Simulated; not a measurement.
# CuO (Tenorite) (001): surface energy and levels, part 2 of 3

Aim: for CuO (Tenorite), cut the (001) surface, relax it and get its surface energy and levels.

DFT LDA, scalar-relativistic, plane waves, PAW. Earlier steps stand in the parts before.

### 4 The slab as cut, atoms at the bulk's places

A dipole layer in the vacuum cancels the field that periodic copies would set up if the slab's two faces differ.

Contents of input.yaml:

```yaml
crystal:
  lattice:
    - [2.8527566706, 0.0, 0.0]
    - [0.0103612892, 2.8527378543, 0.0]
    - [0.0, 0.0, 28.8720507959]
  atoms:
    - { symbol: O, position: [0.5000109285, 0.5000985364, 0.2597667915] }
    - { symbol: Cu, position: [0.5001094649, 0.0001094649, 0.3034455567] }
    - { symbol: O, position: [0.5002080013, 0.5001203934, 0.3471243219] }
    - { symbol: Cu, position: [0.0002189298, 0.5002189298, 0.3908030871] }
    - { symbol: O, position: [0.5002298583, 0.5003174662, 0.4344818522] }
    - { symbol: Cu, position: [0.5003283947, 0.0003283947, 0.4781606174] }
    - { symbol: O, position: [0.5004269311, 0.5003393232, 0.5218393826] }
    - { symbol: Cu, position: [0.0004378596, 0.5004378596, 0.5655181478] }
    - { symbol: O, position: [0.5004487881, 0.500536396, 0.6091969129] }
    - { symbol: Cu, position: [0.5005473245, 0.0005473245, 0.6528756781] }
    - { symbol: O, position: [0.5006458609, 0.500558253, 0.6965544433] }
    - { symbol: Cu, position: [0.0006567894, 0.5006567894, 0.7402332085] }
basis:
  ecutwfc: 420
kpoints:
  mp_grid: { grid: [12, 12, 1] }
hamiltonian:
  xc: lda
scf:
  occupations: { method: gaussian, width: 0.1 }
output:
  forces: true
  stress: true
  eigenvalues: true
  write_density: true
  write_potential: true
  elf: true
  volumetric_format: npy
efield:
  axis: 3
  dipole_correction: true
```

The run is started by

```console
dft run input.yaml --threads 1 --pin off --max-ram 2560MiB --backend cpu --events-out ev --progress --plain --runs-dir out
```

The log of the run:

```text
Warning: RAYON_NUM_THREADS=1 ignored (pool sized by the plan → 1); use --threads N
Engine: dft, x86_64-unknown-linux-gnu
Pseudopotentials: kind: paw
Pseudopotential: O, paw, valence charge 6, recommended cutoff 420 eV (normal), O.paw
Pseudopotential: Cu, paw, valence charge 19, recommended cutoff 420 eV (normal), Cu.paw
Functional definition: SPW92
  exchange = slater_x
  correlation = pw_c
Crystal: 12 atoms, lattice volume = 234.966 Å³
Basis set: ecut = 420 eV, 4617 PW (Γ)
Bands: 90, of which v1, the nominal top of the filled ones, is band 75 counted from 1 (74 counted from 0)
Symmetry: 1 space group operations
Space group: P1 (ITA 1), of the structure as read, at distance tolerance 6.2e-5 Å
k-points: 74 of 144 (time reversal used)
Non-local potential: O, projectors of the file, l = 0: 2, l = 1: 2, l = 2: 1
Non-local potential: Cu, projectors of the file, l = 0: 3, l = 1: 2, l = 2: 3, l = 3: 1
PAW form: soft (Blöchl's): semilocal exchange-correlation on the pseudo side does not see the compensation charge
PAW frozen core: O, regenerated for the run's functional, and the local potential with it (the file was generated under x = pbe(κ = 0.804, μ = 0.2195149727645171), c = pbe(β = 0.06672455060314922))
PAW frozen core: Cu, regenerated for the run's functional, and the local potential with it (the file was generated under x = pbe(κ = 0.804, μ = 0.2195149727645171), c = pbe(β = 0.06672455060314922))
PAW one-centre angular grid: O, 110 points (default); XC on 64 Gauss nodes
PAW one-centre angular grid: Cu, 590 points (default); XC on 64 Gauss nodes
Initial density: superposition of atomic densities (neutral atoms: chi_scale 0, normalization atom), corrected by the library's trained network
Initial wavefunctions: pseudopotential atomic-orbital guess
Functional: x = slater, c = lda
SCF iter   1: F=—  HF=-42655.094955 eV  |F-HF|=—  |Δ(HF+E_count)|=         —  Δρ=3.03e-2  dr2=1.32e1  ethr=1.77e-3  p=0.165 e·Å  D=1.27e-1 V/Å  ΔV_dip=-3.68 eV  dr2_dipole=7.80e0  V_vac-E_F(+/−)=4.89/8.56 eV  ⟨swp⟩=7.1  Hψ=28139  notcnv=0  defer=200
efield: sawtooth ramp at fractional position 0.9500 (placed from the atoms, in the widest stretch of the axis that holds none; the zero of the levels goes with the place), width 0.1000; the density the first Hamiltonian is built on has a dipole p = 0.165 e·Å; the dipole correction subtracts the counter field D = 1.27e-1 V/Å, which shifts the + side's vacuum level by -3.68 eV against the − side's; the planar-averaged density in the ramp window peaks in size at 6.5e-5 e/Å³
preconditioner: auto → LDOS  [metal: Δε(μ)=0.003 eV  Ē_g=10.469 eV  σ=0.100 eV  W_gap=0.02  n_scr=66 (ndim 8)  ℏωp=24.5 eV  f_vac=0.445  D(μ)=7.36/eV (n_scr^D=56)  β→1.0]
SCF iter   2: F=—  HF=-42655.176716 eV  |F-HF|=—  |Δ(HF+E_count)|=   8.18e-2  Δρ=3.07e-2  dr2=1.63e0  ethr=1.77e-3  p=0.154 e·Å  D=1.19e-1 V/Å  ΔV_dip=-3.43 eV  dr2_dipole=1.62e-1  V_vac-E_F(+/−)=5.32/8.75 eV  ⟨swp⟩=2.3  Hψ=11753  notcnv=0  defer=371
SCF iter   3: F=—  HF=-42654.871957 eV  |F-HF|=—  |Δ(HF+E_count)|=   3.05e-1  Δρ=6.67e-3  dr2=7.74e-2  ethr=1.09e-3  p=0.167 e·Å  D=1.29e-1 V/Å  ΔV_dip=-3.72 eV  dr2_dipole=5.14e-3  V_vac-E_F(+/−)=4.98/8.69 eV  ⟨swp⟩=2.0  Hψ=9178  notcnv=0  defer=371
SCF iter   4: F=—  HF=-42654.863840 eV  |F-HF|=—  |Δ(HF+E_count)|=   8.12e-3  Δρ=4.26e-3  dr2=5.43e-2  ethr=5.16e-5  p=0.165 e·Å  D=1.27e-1 V/Å  ΔV_dip=-3.66 eV  dr2_dipole=1.78e-2  V_vac-E_F(+/−)=5.05/8.72 eV  ⟨swp⟩=2.1  Hψ=12163  notcnv=0  defer=384
SCF iter   5: F=—  HF=-42654.862057 eV  |F-HF|=—  |Δ(HF+E_count)|=   1.78e-3  Δρ=1.87e-3  dr2=9.57e-3  ethr=3.62e-5  p=0.167 e·Å  D=1.28e-1 V/Å  ΔV_dip=-3.71 eV  dr2_dipole=1.33e-3  V_vac-E_F(+/−)=5.01/8.72 eV  ⟨swp⟩=2.0  Hψ=7374  notcnv=0  defer=384
SCF iter   6: F=—  HF=-42654.862305 eV  |F-HF|=—  |Δ(HF+E_count)|=   2.48e-4  Δρ=1.06e-3  dr2=1.92e-3  ethr=6.38e-6  p=0.166 e·Å  D=1.28e-1 V/Å  ΔV_dip=-3.68 eV  dr2_dipole=4.90e-6  V_vac-E_F(+/−)=5.04/8.72 eV  ⟨swp⟩=1.7  Hψ=7215  notcnv=0  defer=384
SCF iter   7: F=—  HF=-42654.862243 eV  |F-HF|=—  |Δ(HF+E_count)|=   6.16e-5  Δρ=4.49e-4  dr2=9.79e-4  ethr=1.28e-6  p=0.165 e·Å  D=1.27e-1 V/Å  ΔV_dip=-3.67 eV  dr2_dipole=6.03e-4  V_vac-E_F(+/−)=5.06/8.73 eV  ⟨swp⟩=2.0  Hψ=9420  notcnv=0  defer=384
SCF iter   8: F=—  HF=-42654.862238 eV  |F-HF|=—  |Δ(HF+E_count)|=   5.19e-6  Δρ=2.32e-4  dr2=1.47e-4  ethr=6.52e-7  p=0.165 e·Å  D=1.27e-1 V/Å  ΔV_dip=-3.67 eV  dr2_dipole=2.34e-6  V_vac-E_F(+/−)=5.06/8.73 eV  ⟨swp⟩=1.0  Hψ=6254  notcnv=0  defer=384
SCF iter   9: F=—  HF=-42654.862257 eV  |F-HF|=—  |Δ(HF+E_count)|=   1.90e-5  Δρ=6.86e-5  dr2=2.11e-5  ethr=9.79e-8  p=0.165 e·Å  D=1.27e-1 V/Å  ΔV_dip=-3.67 eV  dr2_dipole=6.02e-6  V_vac-E_F(+/−)=5.06/8.73 eV  ⟨swp⟩=2.0  Hψ=8210  notcnv=0  defer=384
SCF iter  10: F=—  HF=-42654.861948 eV  |F-HF|=—  |Δ(HF+E_count)|=   3.08e-4  Δρ=4.32e-5  dr2=6.78e-6  ethr=1.41e-8  p=0.165 e·Å  D=1.27e-1 V/Å  ΔV_dip=-3.67 eV  dr2_dipole=8.94e-7  V_vac-E_F(+/−)=5.06/8.73 eV  ⟨swp⟩=1.8  Hψ=7370  notcnv=0  defer=384
SCF iter  11: F=—  HF=-42654.861951 eV  |F-HF|=—  |Δ(HF+E_count)|=   2.95e-6  Δρ=6.90e-5  dr2=1.69e-5  ethr=4.52e-9  p=0.165 e·Å  D=1.27e-1 V/Å  ΔV_dip=-3.67 eV  dr2_dipole=5.80e-6  V_vac-E_F(+/−)=5.06/8.73 eV  ⟨swp⟩=2.0  Hψ=8665  notcnv=0  defer=384  recentre
SCF iter  12: F=—  HF=-42654.861951 eV  |F-HF|=—  |Δ(HF+E_count)|=   4.60e-7  Δρ=1.85e-5  dr2=2.15e-6  ethr=4.52e-9  p=0.165 e·Å  D=1.27e-1 V/Å  ΔV_dip=-3.67 eV  dr2_dipole=6.42e-7  V_vac-E_F(+/−)=5.06/8.73 eV  ⟨swp⟩=2.0  Hψ=8508  notcnv=0  defer=384
SCF iter  13: F=-42654.861952 eV  HF=-42654.861951 eV  |F-HF|=1.81e-7  |Δ(HF+E_count)|=   3.74e-7  Δρ=6.46e-6  dr2=8.25e-8  ethr=6.67e-11  p=0.165 e·Å  D=1.27e-1 V/Å  ΔV_dip=-3.67 eV  dr2_dipole=6.69e-9  V_vac-E_F(+/−)=5.06/8.73 eV  ⟨swp⟩=18.8  Hψ=59500  notcnv=0
SCF 1 converged in 13 iterations: F = -42654.861952 eV  dr2 = 8.25e-8
WARN: The output density's exchange-correlation potential varies sharply where the density is thin. Do not read a vacuum level from v_tot or v_xc, or from such a field of the output density. On a cell that repeats whose density bears no net charge and no dipole along the vacuum's axis use v_es (v_loc + v_h of the components); under efield.dipole_correction with no amplitude use v_es + v_field, which holds any external_charges[].barrier, or the levels of the report's work_function block, which leave it out; under a non-zero efield.amplitude the vacuum is tilted and has no level; on a cell that repeats and bears such a dipole with no correction it is tilted too, and efield.dipole_correction with no amplitude gives each side of its ramp a level where efield: is served; in a cell that repeats whose density bears a net charge (total_charge, or a fill off its count) it is curved and has none; of a slab under crystal.periodic whose density bears no net charge use v_es, which has a level on each side, short of where the two are joined; of another it falls or rises all the way out and has none; of a slab beside external_charges read slab_vacuum_level instead, which it has where they leave it neutral. The grid or the basis barely resolves most such structure, and the values can differ between equally converged runs; as a rule a tighter scf.convergence.dr2_threshold does not remove it. Where the density itself ripples (under the LDA too) a higher basis.ecutwfc lessens it. The files hold the spikes' plane waves up to the density's cutoff. Files: v_tot_of_output_density and the like, and their columns of v_z.tsv (output.write_potential); v_xc_of_output_density and the like, and their columns of v_comp_z.tsv (output.write_potential_components). Measured: with its Gaussian average of σ = 0.25 Å subtracted twice, the exchange-correlation potential is over 0.1 eV at 75 of the grid points where the equally averaged density (valence and model cores) is under 1e-3 e/Å³, and 0.261 eV at the most among them, at an averaged density of 4.8e-5 e/Å³. The input density's (outcome.potential() and, of a run that writes arrays, v_tot and v_xc) is over 0.1 eV, so measured, at 1164 points of its own thin density, 0.262 eV at the most. See output.write_potential in the manual, Limitations
SCF converged after 13 iterations
Free energy (F): -42654.861952 eV
Harris-Foulkes:  -42654.861951 eV  (|F-HF|=1.81e-7)
Internal energy: -42654.824755 eV  (E = F + TS)
E sigma→0 (E₀):  -42654.843353 eV
Entropy (-TS):   -0.037197 eV (-3.100 meV/atom)
Fermi energy:    2.835407 eV
Dipole field:    D = 0.127029 V/Å  (p = 0.164948 e·Å, saw-weighted, corrected)
Work function:   Φ+ = 5.0589 eV   Φ− = 8.7265 eV
Levels:          The Fermi level and band energies are counted from a zero that moves with the ramp; work functions are not
--- Per-component energies (eV) ---
  E_band       = -3974.694238
  E_kinetic    = 2822.942594
  E_local      = -304744.740583  (includes V_loc(G=0)·N_el)
  E_nonlocal   = 2660.658760
  E_hartree    = 149714.995834
  E_xc         = -959.655238
  E_vxc        = -1239.683941  (∫ρ·V_xc dr)
  E_paw        = -10423.275274  (= ΣΔE_a)
  E_vpaw       = -2897.631154  (= ΣTr[D̂ρ^β])
  E_aug_tail   = 0.015824  (compensation charges beyond the density's cutoff)
  E_efield     = 0.010477  (sawtooth field / dipole correction)
  E_vefield    = -6.226690  (∫n·V_field dr)
  E_ewald      = 118270.943363
  E_core_change = 3.279489  (= ΣΔE_core)
  E_smearing   = -0.037197  (= −TS)
  E_closure    = 0.000000  (closes the sum)
  Σ components = -42654.861952   (vs F -42654.861952, Δ=0.00e0)
--- Forces (eV/Å), atoms counted from 1 ---
  atom   1  O      0.00034815     0.00013102     2.46226417
  atom   2  Cu    -0.00011080     0.00009274    -2.11515080
  atom   3  O     -0.00016061    -0.00011104    -0.30009696
  atom   4  Cu     0.00005506    -0.00007734    -0.02537627
  atom   5  O     -0.00008726     0.00008509     0.01518647
  atom   6  Cu     0.00001610     0.00001325    -0.08047483
  atom   7  O      0.00009233    -0.00006690     0.06330121
  atom   8  Cu    -0.00004780    -0.00000289     0.02936612
  atom   9  O      0.00001618     0.00010507    -0.05367880
  atom  10  Cu    -0.00005409    -0.00011730     0.34044136
  atom  11  O      0.00015146     0.00021302     0.34942870
  atom  12  Cu    -0.00022210    -0.00026635    -0.68550438
  max |Σ_I F_I| component: 2.94e-4 eV/Å
--- Stress (GPa, compression-positive) ---
       -0.722003      -0.023602      -0.001392
       -0.023602      -4.275104      -0.001223
       -0.001392      -0.001223      -3.405532
  P = ⅓ Tr σ = -2.8009 GPa (-28.009 kbar)
--- Band table (eV; the first three rows and the last of 74) ---
  k-point 0: bands = ["-109.5445", "-109.3310", "-109.2884", "-109.2753", "-109.2616", "-108.3704", "-67.5746", "-67.5218", "-67.2786", "-67.2319", "-67.2261", "-67.2151", "-67.2142", "-67.1765", "-67.1672", "-67.1660", "-66.9279", "-66.8992", "-66.8937", "-66.8862", "-66.8427", "-66.2560", "-66.1748", "-66.1619", "-17.3304", "-17.0619", "-16.6845", "-16.2664", "-15.9619", "-14.0686", "-5.8767", "-5.1156", "-4.0293", "-3.1902", "-3.1591", "-3.1484", "-3.1038", "-2.9638", "-2.7618", "-2.0149", "-1.5704", "-1.3567", "-1.3320", "-1.2753", "-1.1343", "-1.0581", "-1.0539", "-0.9308", "-0.8792", "-0.7666", "-0.5693", "-0.3830", "-0.2735", "0.0743", "0.1424", "0.2289", "0.2392", "0.2851", "0.3112", "0.3279", "0.3428", "0.4507", "0.4659", "0.5147", "0.6464", "0.8980", "0.9067", "1.0207", "1.0934", "1.1926", "1.2738", "2.2898", "2.6179", "2.7236", "3.1206", "3.2262", "3.4325", "3.4898", "3.7815", "4.8504", "5.6474", "6.4698", "7.1998", "7.8495", "8.4983", "9.5271", "9.8821", "11.2452", "11.4205", "12.3906"]
  k-point 1: bands = ["-109.5444", "-109.3309", "-109.2883", "-109.2753", "-109.2616", "-108.3703", "-67.5758", "-67.5217", "-67.2785", "-67.2318", "-67.2260", "-67.2163", "-67.2154", "-67.1764", "-67.1671", "-67.1658", "-66.9289", "-66.9002", "-66.8936", "-66.8862", "-66.8426", "-66.2560", "-66.1747", "-66.1628", "-17.2868", "-17.0237", "-16.6455", "-16.2424", "-15.9460", "-14.0463", "-5.8126", "-5.0731", "-4.0338", "-3.2378", "-3.2094", "-3.1773", "-3.1417", "-2.9917", "-2.5872", "-2.0033", "-1.7813", "-1.6492", "-1.5198", "-1.3318", "-1.1581", "-1.0727", "-0.9653", "-0.9281", "-0.7808", "-0.7616", "-0.5762", "-0.3471", "-0.2321", "0.0113", "0.2115", "0.2216", "0.2454", "0.2606", "0.2946", "0.3516", "0.3541", "0.4282", "0.5203", "0.5321", "0.6809", "0.9097", "0.9117", "0.9640", "1.0716", "1.2128", "1.3063", "2.3150", "2.6644", "2.7450", "2.9345", "3.2303", "3.3118", "3.4768", "3.5972", "5.0780", "5.8553", "6.6493", "7.3633", "7.9859", "8.6628", "9.6193", "10.0374", "11.2173", "11.5100", "12.4830"]
  k-point 2: bands = ["-109.5442", "-109.3308", "-109.2882", "-109.2751", "-109.2614", "-108.3701", "-67.5789", "-67.5213", "-67.2783", "-67.2317", "-67.2259", "-67.2196", "-67.2186", "-67.1761", "-67.1668", "-67.1654", "-66.9315", "-66.9028", "-66.8934", "-66.8859", "-66.8424", "-66.2558", "-66.1745", "-66.1655", "-17.1650", "-16.9190", "-16.5364", "-16.1749", "-15.9020", "-13.9834", "-5.6337", "-4.9654", "-4.0596", "-3.3323", "-3.3107", "-3.1537", "-3.1151", "-3.0811", "-2.5771", "-2.4832", "-2.3380", "-1.9755", "-1.6043", "-1.2590", "-1.2444", "-1.2174", "-0.9695", "-0.8705", "-0.7414", "-0.5455", "-0.4412", "-0.2360", "-0.0917", "0.0423", "0.1482", "0.1848", "0.2030", "0.2426", "0.2642", "0.3575", "0.4048", "0.4543", "0.5558", "0.6793", "0.7173", "0.8587", "0.8951", "0.9979", "1.0137", "1.1533", "1.3343", "2.1429", "2.6286", "2.7784", "2.8059", "3.1626", "3.2509", "3.3299", "3.4439", "5.6316", "6.3528", "7.1006", "7.7493", "8.2923", "8.9472", "9.7000", "10.5179", "11.2920", "11.7443", "12.7522"]
  k-point 73: bands = ["-109.5426", "-109.3291", "-109.2865", "-109.2734", "-109.2597", "-108.3685", "-67.5909", "-67.5187", "-67.2955", "-67.2489", "-67.2320", "-67.2310", "-67.2226", "-67.1727", "-67.1645", "-67.1628", "-66.9410", "-66.9124", "-66.9062", "-66.8993", "-66.8558", "-66.2716", "-66.1754", "-66.1720", "-15.9645", "-15.8647", "-15.7328", "-15.5917", "-15.5006", "-13.3400", "-4.4229", "-4.4028", "-4.0872", "-4.0509", "-3.6042", "-3.5053", "-3.4600", "-3.3296", "-3.1779", "-3.0492", "-2.9684", "-2.9273", "-2.9019", "-2.3711", "-2.3313", "-1.0607", "-0.7539", "-0.7325", "-0.6032", "-0.4560", "-0.3691", "-0.1229", "0.0649", "0.1091", "0.1110", "0.1216", "0.2570", "0.2959", "0.3131", "0.3197", "0.4614", "0.5243", "0.5655", "0.7207", "1.1488", "1.1786", "1.3434", "1.4217", "1.4338", "1.4842", "1.5580", "1.5947", "1.8204", "1.9019", "1.9416", "2.6788", "3.4096", "3.9321", "4.7976", "5.4727", "6.3980", "7.4822", "8.6160", "9.5368", "9.6724", "11.1200", "12.3081", "13.0972", "13.1692", "13.5893"]
```

It took 2.8 min on 1 thread of Intel Xeon Platinum 8488C (Sapphire Rapids), shared host; peak memory 1.2 GiB.

This gives work function 5.06 eV (top face), 8.73 eV (bottom face); dipole along +c 0.165 e·Å per cell.

Plane-averaged electrostatic potential energy of an electron across the slab, counted from the Fermi level:

z (Å), V (eV) and a bar:
```
     1.73       8.73 ##############################
     2.31       8.73 ##############################
     2.89       8.73 ##############################
     3.18       8.73 ##############################
     3.75       8.73 ##############################
     4.33       8.73 ##############################
     4.91       8.73 ##############################
     5.49       8.72 ##############################
     5.77       8.69 ##############################
     6.35       8.44 ##############################
     6.93       5.34 #########################
     7.51      -2.26 #############
     8.08      -2.64 #############
     8.37      -7.16 ######
     8.95     -10.23 #
     9.53      -3.58 ###########
    10.11      -5.00 #########
    10.68      -4.63 ##########
    10.97      -9.20 ###
    11.55      -9.75 ##
    12.13      -3.57 ###########
    12.70      -4.72 ##########
    13.28      -5.67 ########
    13.57     -10.05 ##
    14.15      -8.76 ###
    14.72      -3.77 ###########
    15.30      -4.32 ##########
    15.59      -3.69 ###########
    16.17     -10.73 #
    16.75      -7.55 #####
    17.32      -4.14 ##########
    17.90      -3.88 ###########
    18.19      -4.03 ###########
    18.77     -11.06 
    19.34      -6.08 ########
    19.92      -4.32 ##########
    20.50      -3.30 ############
    20.79      -4.36 ##########
    21.37     -10.78 
    21.94      -3.93 ###########
    22.52       3.28 ######################
    23.10       4.61 ########################
    23.39       4.84 ########################
    23.96       5.01 ########################
    24.54       5.05 ########################
    25.12       5.06 ########################
    25.70       5.06 ########################
    25.98       5.06 ########################
    26.56       5.06 ########################
    27.14       5.06 ########################
```

Density in a lattice plane of the grid's cell (edges 2.85 and 28.87 Å, at 0.500 of the third edge), which holds O and Cu.

Values in e/Å³, 12 rows by 6 columns:
```
 0.00  0.00  0.00  0.00  0.00  0.00
-0.01  0.00  0.00  0.00  0.00  0.00
30.73  6.11  0.33  0.15  0.32  5.98
 0.06  0.11  0.36  0.62  0.36  0.11
 8.67  2.24  0.73  1.02  0.73  2.22
 0.07  0.17  0.78  1.72  0.78  0.17
 1.71  0.82  1.35  2.77  1.35  0.81
 0.09  0.26  1.61  4.01  1.62  0.26
 0.07  0.28  2.21  5.56  2.21  0.28
 0.00  0.00  0.00  0.00  0.00  0.00
 0.00  0.00  0.00  0.00  0.00  0.00
 0.00  0.00  0.00  0.00  0.00  0.00
```
Columns run along the first of these edges and rows up along the second, over one cell in 6 and 12 even steps from the bottom left corner. Atoms in the plane (fractional): O at (0.50, 0.26), O at (0.50, 0.35), Cu at (0.00, 0.39), O at (0.50, 0.43), O at (0.50, 0.52), Cu at (0.00, 0.57), O at (0.50, 0.61), O at (0.50, 0.70), Cu at (0.00, 0.74).

ELF in the same plane.

Values, 12 rows by 6 columns:
```
0.00 0.00 0.00 0.00 0.00 0.00
0.03 0.03 0.04 0.04 0.04 0.03
0.69 0.30 0.13 0.18 0.13 0.30
0.03 0.12 0.37 0.49 0.37 0.12
0.38 0.17 0.41 0.67 0.41 0.17
0.03 0.23 0.66 0.76 0.66 0.23
0.20 0.17 0.73 0.78 0.74 0.18
0.04 0.35 0.77 0.71 0.77 0.36
0.04 0.59 0.87 0.71 0.87 0.59
0.00 0.00 0.00 0.00 0.00 0.00
0.00 0.00 0.00 0.00 0.00 0.00
0.00 0.00 0.00 0.00 0.00 0.00
```
Columns run along the first of these edges and rows up along the second, over one cell in 6 and 12 even steps from the bottom left corner. Atoms in the plane (fractional): O at (0.50, 0.26), O at (0.50, 0.35), Cu at (0.00, 0.39), O at (0.50, 0.43), O at (0.50, 0.52), Cu at (0.00, 0.57), O at (0.50, 0.61), O at (0.50, 0.70), Cu at (0.00, 0.74).

Both are smooth fields of the valence electrons: close to the nuclei they are not physical.

The highest ELF values outside the cores: 0.87 beside O, off the lines to its neighbours, 0.6 Å from O; 0.84 in the shell around O, 0.6 Å from O.

[end of part 2 of 3]
